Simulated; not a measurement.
**WSe₂: a normal mode against strain**

How does the energy of WSe₂ (P-6m2, No. 187; 3 atoms in the cell) change over two coordinates at once? A grid of runs gives the map.

Computed with an electronic-structure code (DFT LDA, scalar-relativistic, plane waves, PAW, unless a step's input says otherwise).

**1. The system as given**

The structure is hexagonal, space group P-6m2 (No. 187). Conventional cell: a = 3.247 Å, b = 3.247 Å, c = 16.660 Å, α = 90.00°, β = 90.00°, γ = 120.00°. W (site symmetry -6m2) is surrounded by 6 Se at 2.51 Å. Se (site symmetry 3m) has 3 W at 2.51 Å as nearest neighbours.

As a file:

```
CELL_PARAMETERS angstrom
3.24739 0.00000 0.00000
-1.62369 2.81232 0.00000
0.00000 0.00000 16.66031
ATOMIC_POSITIONS crystal
W 0.00000 0.00000 0.00000
Se 0.33333 0.66667 0.09993
Se 0.33333 0.66667 0.90007
```

It goes back to an entry of the Materials Project, which need not be the stable form.

This cell was relaxed beforehand with the same method: volume 50.72 Å³/atom, gap on the mesh 1.75 eV.

**2. The grid**

The energy is mapped over a normal mode and a strain (zone-centre modes of the cell shown) (x along [1 0 0], y along [1 2 0], z along [0 0 1] of the conventional cell).

The axes are (1) amplitude of mode 9 (313 cm⁻¹), largest displacement in the unstrained cell: 7 values from −0.06 Å; (2) equal normal strain along x and y: 7 values from −4.00 %.

Nothing else is relaxed (the pattern is fixed in fractional coordinates). Energies count from the relaxed high-symmetry cell. Points are written as (first, second).

The modes come from a phonon run on the reference cell, made beforehand.

Displacement patterns for an amplitude of 1 (Å):

```
atom     x1     y1      z1
  W1  0.000  0.000   0.859
 Se2  0.000  0.000  -1.000
 Se3  0.000  0.000  -1.000
```

Of the runs on the grid, 7 are shown in the steps below; the others differ only in the two coordinates.

**3. Point (−0.04 Å, −4.00 %)**

Input file input.yaml:

```yaml
crystal:
  lattice:
    - [3.1174922976, 0.0, 0.0]
    - [-1.5587461488, 2.6998275258, 0.0]
    - [0.0, 0.0, 16.6603124568]
  atoms:
    - { symbol: W, position: [0.0, 0.0, -0.0020626924] }
    - { symbol: Se, position: [0.3333333333, 0.6666666667, 0.1023289438] }
    - { symbol: Se, position: [0.3333333333, 0.6666666667, 0.902472887] }
basis:
  ecutwfc: 420
kpoints:
  mp_grid: { grid: [9, 9, 2] }
hamiltonian:
  xc: lda
  pseudopotentials: { kind: paw, paw: { folder: soft_1 } }
scf:
  occupations: { method: gaussian, width: 0.05 }
output:
  forces: true
  stress: true
  eigenvalues: true
```

Run with:

```bash
> dft run input.yaml --threads 1 --pin off --max-ram 2048MiB --backend cpu --events-out ev --progress --plain --runs-dir out
```

Output (excerpt; [...] marks lines left out):

```text
Warning: <dir> the record states the generating functional pbe (its physics header spells it `PBE`), which answers neither for hamiltonian.xc's functional nor for the lda family's — results may be inconsistent (PPs are generated against a specific XC)
[...]
Warning: RAYON_NUM_THREADS=1 ignored (pool sized by the plan → 1); use --threads N
[...]
Pseudopotentials: kind: paw
Pseudopotential: W, paw, valence charge 14, recommended cutoff 420 eV (normal), <dir>
Pseudopotential: Se, paw, valence charge 16, recommended cutoff 420 eV (normal), <dir>
Functional definition: SPW92
[...]
Crystal: 3 atoms, lattice volume = 140.225 Å³
Basis set: ecut = 420 eV, 2707 PW (Γ)
Bands: 28, of which v1, the nominal top of the filled ones, is band 23 counted from 1 (22 counted from 0)
Symmetry: 6 space group operations
Space group: P3m1 (ITA 156), of the structure as read, at distance tolerance 5.2e-5 Å
k-points: 24 of 162 (time reversal used)
[...]
SCF iter   1: F=—  HF=-20899.154227 eV  |F-HF|=—  |Δ(HF+E_count)|=         —  Δρ=2.27e-2  dr2=2.20e0  ethr=3.10e-3  ⟨swp⟩=9.5  Hψ=3485  notcnv=0
[...]
SCF iter  10: F=-20898.602670 eV  HF=-20898.602670 eV  |F-HF|=3.56e-9  |Δ(HF+E_count)|=   1.40e-7  Δρ=2.71e-6  dr2=9.09e-9  ethr=2.17e-10  ⟨swp⟩=7.7  Hψ=3213  notcnv=0
[...]
SCF converged after 10 iterations
Free energy (F): -20898.602670 eV
[...]
E sigma→0 (E₀):  -20898.602670 eV
Fermi energy:    2.959030 eV
[...]
--- Forces (eV/Å), atoms counted from 1 ---
  atom   1  W      0.00000000     0.00000000     2.74130324
  atom   2  Se    -0.00000000    -0.00000000    -0.19005244
  atom   3  Se    -0.00000000    -0.00000000    -2.55101412
[...]
--- Stress (GPa, compression-positive) ---
        6.385188       0.000000       0.000000
        0.000000       6.385188      -0.000000
        0.000000      -0.000000       4.257945
  P = ⅓ Tr σ = 5.6761 GPa (56.761 kbar)
--- Band table (eV; the first three rows and the last of 24) ---
  k-point 0: bands = ["-71.4851", "-45.5330", "-45.5330", "-45.5053", "-45.5053", "-45.4934", "-45.4934", "-45.4792", "-45.4792", "-45.4770", "-45.4708", "-35.9085", "-35.5757", "-35.5757", "-13.4403", "-11.9846", "-4.7187", "-0.5541", "-0.2242", "-0.2242", "1.2654", "1.2654", "1.4190", [...]
[...]
```

Wall time 16 s (1 thread of Arm Neoverse N1, shared host); peak memory 0.35 GiB.

That is 313 meV from the zero.

**4. Point (−0.04 Å, 4.00 %)**

Edit input.yaml of step 3 so:

```diff
@@ -2,4 +2,4 @@
   lattice:
-    - [3.1174922976, 0.0, 0.0]
-    - [-1.5587461488, 2.6998275258, 0.0]
+    - [3.3772833224, 0.0, 0.0]
+    - [-1.6886416612, 2.924813153, 0.0]
     - [0.0, 0.0, 16.6603124568]
```

Run with:

```bash
> dft run input.yaml --threads 1 --pin off --max-ram 2048MiB --backend cpu --events-out ev --progress --plain --runs-dir out
```

Output (excerpt; [...] marks lines left out):

```text
[...]
SCF converged after 10 iterations
Free energy (F): -20898.673799 eV
[...]
E sigma→0 (E₀):  -20898.673799 eV
Fermi energy:    1.633940 eV
[...]
--- Forces (eV/Å), atoms counted from 1 ---
  atom   1  W      0.00000000     0.00000000     1.87105128
  atom   2  Se    -0.00000000    -0.00000000    -1.66142119
  atom   3  Se    -0.00000000    -0.00000000    -0.20938038
[...]
--- Stress (GPa, compression-positive) ---
       -3.977698      -0.000000      -0.000000
       -0.000000      -3.977698       0.000000
       -0.000000      -0.000000      -2.488986
  P = ⅓ Tr σ = -3.4815 GPa (-34.815 kbar)
--- Band table (eV; the first three rows and the last of 24) ---
  k-point 0: bands = ["-73.0638", "-46.6504", "-46.6504", "-46.6267", "-46.6267", "-46.6130", "-46.6130", "-46.6005", "-46.6005", "-46.5965", "-46.5901", "-37.2454", "-37.1748", "-37.1748", "-13.5371", "-12.3001", "-4.9144", "-1.4775", "-1.4775", "-0.9848", "-0.2838", "-0.2838", "0.9080", [...]
[...]
```

Run time: 16 s. Hardware: 1 thread of Arm Neoverse N1, shared host; peak memory 0.37 GiB.

That is 242 meV from the zero.

**5. Grid point (−0.04 Å, −1.33 %)**

Edit input.yaml of step 4 so:

```diff
@@ -2,4 +2,4 @@
   lattice:
-    - [3.3772833224, 0.0, 0.0]
-    - [-1.6886416612, 2.924813153, 0.0]
+    - [3.2041975521, 0.0, 0.0]
+    - [-1.6020987761, 2.7749164789, 0.0]
     - [0.0, 0.0, 16.6603124568]
```

Run with:

```bash
> dft run input.yaml --threads 1 --pin off --max-ram 2048MiB --backend cpu --events-out ev --progress --plain --runs-dir out
```

Output (excerpt; [...] marks lines left out):

```text
Warning: <dir> the record states the generating functional pbe (its physics header spells it `PBE`), which answers neither for hamiltonian.xc's functional nor for the lda family's — results may be inconsistent (PPs are generated against a specific XC)
[...]
Warning: RAYON_NUM_THREADS=1 ignored (pool sized by the plan → 1); use --threads N
[...]
[... 4 set-up lines as earlier in the session ...]
[...]
Crystal: 3 atoms, lattice volume = 148.133 Å³
Basis set: ecut = 420 eV, 2947 PW (Γ)
Bands: 28, of which v1, the nominal top of the filled ones, is band 23 counted from 1 (22 counted from 0)
[... 1 set-up line as earlier in the session ...]
Space group: P3m1 (ITA 156), of the structure as read, at distance tolerance 5.3e-5 Å
k-points: 24 of 162 (time reversal used)
[...]
SCF iter   1: F=—  HF=-20899.257843 eV  |F-HF|=—  |Δ(HF+E_count)|=         —  Δρ=2.15e-2  dr2=1.59e0  ethr=3.10e-3  ⟨swp⟩=9.1  Hψ=3371  notcnv=0
[...]
SCF iter  10: F=-20898.804623 eV  HF=-20898.804623 eV  |F-HF|=6.77e-10  |Δ(HF+E_count)|=   2.34e-8  Δρ=4.24e-6  dr2=1.04e-8  ethr=2.17e-10  ⟨swp⟩=7.2  Hψ=2937  notcnv=0
[...]
SCF converged after 10 iterations
Free energy (F): -20898.804623 eV
[...]
E sigma→0 (E₀):  -20898.804623 eV
Fermi energy:    2.571734 eV
[...]
--- Forces (eV/Å), atoms counted from 1 ---
  atom   1  W      0.00000000     0.00000000     2.41389761
  atom   2  Se    -0.00000000     0.00000000    -0.77811912
  atom   3  Se    -0.00000000     0.00000000    -1.63553625
[...]
--- Stress (GPa, compression-positive) ---
        2.002748       0.000000       0.000000
        0.000000       2.002748       0.000000
        0.000000       0.000000       1.349648
  P = ⅓ Tr σ = 1.7850 GPa (17.850 kbar)
--- Band table (eV; the first three rows and the last of 24) ---
  k-point 0: bands = ["-72.0496", "-45.9268", "-45.9268", "-45.9023", "-45.9023", "-45.8884", "-45.8884", "-45.8767", "-45.8767", "-45.8718", "-45.8673", "-36.3776", "-36.1542", "-36.1542", "-13.4632", "-12.0836", "-4.7894", "-0.7068", "-0.6791", "-0.6791", "0.6918", "0.6918", "1.2643", [...]
[...]
```

Run time: 15 s. Hardware: 1 thread of Arm Neoverse N1, shared host; peak memory 0.36 GiB.

On the map this point reads 111 meV.

**6. Grid point (−0.04 Å, 1.33 %)**

Edit input.yaml of step 5 so:

```diff
@@ -2,4 +2,4 @@
   lattice:
-    - [3.2041975521, 0.0, 0.0]
-    - [-1.6020987761, 2.7749164789, 0.0]
+    - [3.2905780679, 0.0, 0.0]
+    - [-1.6452890339, 2.8497241999, 0.0]
     - [0.0, 0.0, 16.6603124568]
```

Run with:

```bash
> dft run input.yaml --threads 1 --pin off --max-ram 2048MiB --backend cpu --events-out ev --progress --plain --runs-dir out
```

Output (excerpt; [...] marks lines left out):

```text
[...]
SCF converged after 10 iterations
Free energy (F): -20898.816442 eV
[...]
E sigma→0 (E₀):  -20898.816442 eV
Fermi energy:    2.129249 eV
[...]
--- Forces (eV/Å), atoms counted from 1 ---
  atom   1  W     -0.00000000     0.00000000     2.12607471
  atom   2  Se     0.00000000     0.00000000    -1.26381960
  atom   3  Se     0.00000000     0.00000000    -0.86200790
[...]
--- Stress (GPa, compression-positive) ---
       -1.374252      -0.000000       0.000000
       -0.000000      -1.374252       0.000000
        0.000000       0.000000      -0.848261
  P = ⅓ Tr σ = -1.1989 GPa (-11.989 kbar)
--- Band table (eV; the first three rows and the last of 24) ---
  k-point 0: bands = ["-72.5738", "-46.2981", "-46.2981", "-46.2748", "-46.2748", "-46.2604", "-46.2604", "-46.2491", "-46.2491", "-46.2438", "-46.2391", "-36.8221", "-36.6843", "-36.6843", "-13.4958", "-12.1889", "-4.8538", "-1.0950", "-1.0950", "-0.8494", "0.1790", "0.1790", "1.0942", [...]
[...]
```

Wall time 16 s (1 thread of Arm Neoverse N1, shared host); peak memory 0.36 GiB.

On the map this point reads 100 meV.

**7. Grid point (−0.04 Å, 0.00 %)**

Edit input.yaml of step 6 so:

```diff
@@ -2,4 +2,4 @@
   lattice:
-    - [3.2905780679, 0.0, 0.0]
-    - [-1.6452890339, 2.8497241999, 0.0]
+    - [3.24738781, 0.0, 0.0]
+    - [-1.623693905, 2.8123203394, 0.0]
     - [0.0, 0.0, 16.6603124568]
```

Run with:

```bash
> dft run input.yaml --threads 1 --pin off --max-ram 2048MiB --backend cpu --events-out ev --progress --plain --runs-dir out
```

Output (excerpt; [...] marks lines left out):

```text
Warning: <dir> the record states the generating functional pbe (its physics header spells it `PBE`), which answers neither for hamiltonian.xc's functional nor for the lda family's — results may be inconsistent (PPs are generated against a specific XC)
[...]
Warning: RAYON_NUM_THREADS=1 ignored (pool sized by the plan → 1); use --threads N
[...]
[... 4 set-up lines as earlier in the session ...]
[...]
Crystal: 3 atoms, lattice volume = 152.154 Å³
Basis set: ecut = 420 eV, 3043 PW (Γ)
Bands: 28, of which v1, the nominal top of the filled ones, is band 23 counted from 1 (22 counted from 0)
[... 2 set-up lines as earlier in the session ...]
k-points: 24 of 162 (time reversal used)
[...]
SCF iter   1: F=—  HF=-20899.246554 eV  |F-HF|=—  |Δ(HF+E_count)|=         —  Δρ=2.13e-2  dr2=1.39e0  ethr=2.98e-3  ⟨swp⟩=1.0  Hψ=4198  notcnv=0
[...]
SCF iter  10: F=-20898.831783 eV  HF=-20898.831783 eV  |F-HF|=7.41e-9  |Δ(HF+E_count)|=   7.95e-8  Δρ=3.20e-6  dr2=1.06e-8  ethr=2.17e-10  ⟨swp⟩=7.9  Hψ=3159  notcnv=0
[...]
SCF converged after 10 iterations
Free energy (F): -20898.831783 eV
[...]
E sigma→0 (E₀):  -20898.831783 eV
Fermi energy:    2.382311 eV
[...]
--- Forces (eV/Å), atoms counted from 1 ---
  atom   1  W      0.00000000     0.00000000     2.26547801
  atom   2  Se    -0.00000000    -0.00000000    -1.03275082
  atom   3  Se    -0.00000000    -0.00000000    -1.23251097
[...]
--- Stress (GPa, compression-positive) ---
        0.204957       0.000000       0.000000
        0.000000       0.204957       0.000000
        0.000000       0.000000       0.172717
  P = ⅓ Tr σ = 0.1942 GPa (1.942 kbar)
--- Band table (eV; the first three rows and the last of 24) ---
  k-point 0: bands = ["-72.3162", "-46.1151", "-46.1151", "-46.0913", "-46.0913", "-46.0771", "-46.0771", "-46.0657", "-46.0657", "-46.0605", "-46.0559", "-36.6026", "-36.4246", "-36.4246", "-13.4784", "-12.1355", "-4.8222", "-0.8915", "-0.8915", "-0.7792", "0.4286", "0.4286", "1.1812", [...]
[...]
```

Run time: 16 s. Hardware: 1 thread of Arm Neoverse N1, shared host; peak memory 0.36 GiB.

Energy on the map's scale: 84 meV.

**8. The run at (−0.04 Å, −2.67 %)**

Edit input.yaml of step 7 so:

```diff
@@ -2,4 +2,4 @@
   lattice:
-    - [3.24738781, 0.0, 0.0]
-    - [-1.623693905, 2.8123203394, 0.0]
+    - [3.1606825555, 0.0, 0.0]
+    - [-1.5803412777, 2.7372313863, 0.0]
     - [0.0, 0.0, 16.6603124568]
```

Run with:

```bash
> dft run input.yaml --threads 1 --pin off --max-ram 2048MiB --backend cpu --events-out ev --progress --plain --runs-dir out
```

Output (excerpt; [...] marks lines left out):

```text
Warning: <dir> the record states the generating functional pbe (its physics header spells it `PBE`), which answers neither for hamiltonian.xc's functional nor for the lda family's — results may be inconsistent (PPs are generated against a specific XC)
[...]
Warning: RAYON_NUM_THREADS=1 ignored (pool sized by the plan → 1); use --threads N
[...]
[... 4 set-up lines as earlier in the session ...]
[...]
Crystal: 3 atoms, lattice volume = 144.137 Å³
Basis set: ecut = 420 eV, 2803 PW (Γ)
Bands: 28, of which v1, the nominal top of the filled ones, is band 23 counted from 1 (22 counted from 0)
[... 2 set-up lines as earlier in the session ...]
k-points: 24 of 162 (time reversal used)
[...]
SCF iter   1: F=—  HF=-20899.227420 eV  |F-HF|=—  |Δ(HF+E_count)|=         —  Δρ=2.20e-2  dr2=1.87e0  ethr=3.10e-3  ⟨swp⟩=9.2  Hψ=3425  notcnv=0
[...]
SCF iter  10: F=-20898.729576 eV  HF=-20898.729576 eV  |F-HF|=1.31e-9  |Δ(HF+E_count)|=   4.86e-8  Δρ=3.86e-6  dr2=9.46e-9  ethr=2.17e-10  ⟨swp⟩=7.6  Hψ=2990  notcnv=0
[...]
SCF converged after 10 iterations
Free energy (F): -20898.729576 eV
[...]
E sigma→0 (E₀):  -20898.729576 eV
Fermi energy:    2.764813 eV
[...]
--- Forces (eV/Å), atoms counted from 1 ---
  atom   1  W      0.00000000     0.00000000     2.57309420
  atom   2  Se    -0.00000000    -0.00000000    -0.49628564
  atom   3  Se    -0.00000000    -0.00000000    -2.07656143
[...]
--- Stress (GPa, compression-positive) ---
        4.062756       0.000000       0.000000
        0.000000       4.062756      -0.000000
        0.000000      -0.000000       2.711639
  P = ⅓ Tr σ = 3.6124 GPa (36.124 kbar)
--- Band table (eV; the first three rows and the last of 24) ---
  k-point 0: bands = ["-71.7713", "-45.7318", "-45.7318", "-45.7060", "-45.7060", "-45.6929", "-45.6929", "-45.6802", "-45.6802", "-45.6763", "-45.6713", "-36.1450", "-35.8700", "-35.8700", "-13.4504", "-12.0330", "-4.7548", "-0.6314", "-0.4557", "-0.4557", "0.9718", "0.9718", "1.3440", [...]
[...]
```

Run time: 16 s. Hardware: 1 thread of Arm Neoverse N1, shared host; peak memory 0.36 GiB.

On the map this point reads 187 meV.

**9. Point (−0.04 Å, 2.67 %)**

Edit input.yaml of step 8 so:

```diff
@@ -2,4 +2,4 @@
   lattice:
-    - [3.1606825555, 0.0, 0.0]
-    - [-1.5803412777, 2.7372313863, 0.0]
+    - [3.3340930645, 0.0, 0.0]
+    - [-1.6670465323, 2.8874092925, 0.0]
     - [0.0, 0.0, 16.6603124568]
```

Run with:

```bash
> dft run input.yaml --threads 1 --pin off --max-ram 2048MiB --backend cpu --events-out ev --progress --plain --runs-dir out
```

Output (excerpt; [...] marks lines left out):

```text
[...]
SCF converged after 10 iterations
Free energy (F): -20898.762218 eV
[...]
E sigma→0 (E₀):  -20898.762218 eV
Fermi energy:    1.875878 eV
[...]
--- Forces (eV/Å), atoms counted from 1 ---
  atom   1  W     -0.00000000     0.00000000     1.99407796
  atom   2  Se     0.00000000    -0.00000000    -1.47395746
  atom   3  Se     0.00000000    -0.00000000    -0.51988916
[...]
--- Stress (GPa, compression-positive) ---
       -2.768150       0.000000       0.000000
        0.000000      -2.768150      -0.000000
        0.000000      -0.000000      -1.734879
  P = ⅓ Tr σ = -2.4237 GPa (-24.237 kbar)
--- Band table (eV; the first three rows and the last of 24) ---
  k-point 0: bands = ["-72.8241", "-46.4776", "-46.4776", "-46.4539", "-46.4539", "-46.4401", "-46.4401", "-46.4280", "-46.4280", "-46.4235", "-46.4178", "-37.0374", "-36.9354", "-36.9354", "-13.5156", "-12.2441", "-4.8847", "-1.2912", "-1.2912", "-0.9183", "-0.0594", "-0.0594", "1.0026", [...]
[...]
```

Wall time 17 s (1 thread of Arm Neoverse N1, shared host); peak memory 0.37 GiB.

Energy on the map's scale: 154 meV.

**10. All points together**

28 points were computed, 21 more follow by symmetry. Energies in meV, from the relaxed high-symmetry cell:

```csv
"equal normal strain along x and y (%) ↓, amplitude of mode 9 (313 cm⁻¹), largest displacement in the unstrained cell (Å) →",−0.06,−0.04,−0.02,0.00,0.02,0.04,0.06
4.00,329,242,190,173,190,242,329
2.67,246,154,98,80,98,154,246
1.33,198,100,40,21,40,100,198
0.00,189,84,21,0,21,84,189
−1.33,224,111,44,22,44,111,224
−2.67,306,187,115,91,115,187,306
−4.00,441,313,237,211,237,313,441
```

The largest force on an atom (eV/Å) at each point:

```tsv
equal normal strain along x and y (%) ↓, amplitude of mode 9 (313 cm⁻¹), largest displacement in the unstrained cell (Å) →	−0.06	−0.04	−0.02	0.00	0.02	0.04	0.06
4.00	2.80	1.87	1.25	0.81	1.25	1.87	2.80
2.67	2.98	1.99	1.04	0.56	1.04	1.99	2.98
1.33	3.18	2.13	1.06	0.29	1.06	2.13	3.18
0.00	3.39	2.27	1.13	0.00	1.13	2.27	3.39
−1.33	3.62	2.41	1.21	0.32	1.21	2.41	3.62
−2.67	3.85	2.57	1.35	0.67	1.35	2.57	3.85
−4.00	4.11	2.74	1.77	1.06	1.77	2.74	4.11
```

**11. Outcome**

| quantity | value |
| --- | --- |
| lowest point | (0.00 Å, 0.00 %), 0 meV |
| highest computed point | (−0.06 Å, −4.00 %), 441 meV above the lowest |
| largest force on an atom (eV/Å) | 0.00 at (0.00 Å, 0.00 %) to 4.11 at (−0.06 Å, −4.00 %); 0.00 at the lowest point |
| time for all points | 7.6 min on 1 thread, shared host |

In words: The lowest computed point is at (0.00 Å, 0.00 %), which is the relaxed high-symmetry cell itself. No other kind of well shows on this grid. The highest computed point, (−0.06 Å, −4.00 %), lies 441 meV above the lowest. Round the minimum the two coordinates are nearly uncoupled. With the other coordinates free, the energies away from the reference would be the same or lower. Spin-orbit coupling is left out, which matters for the bands of W.
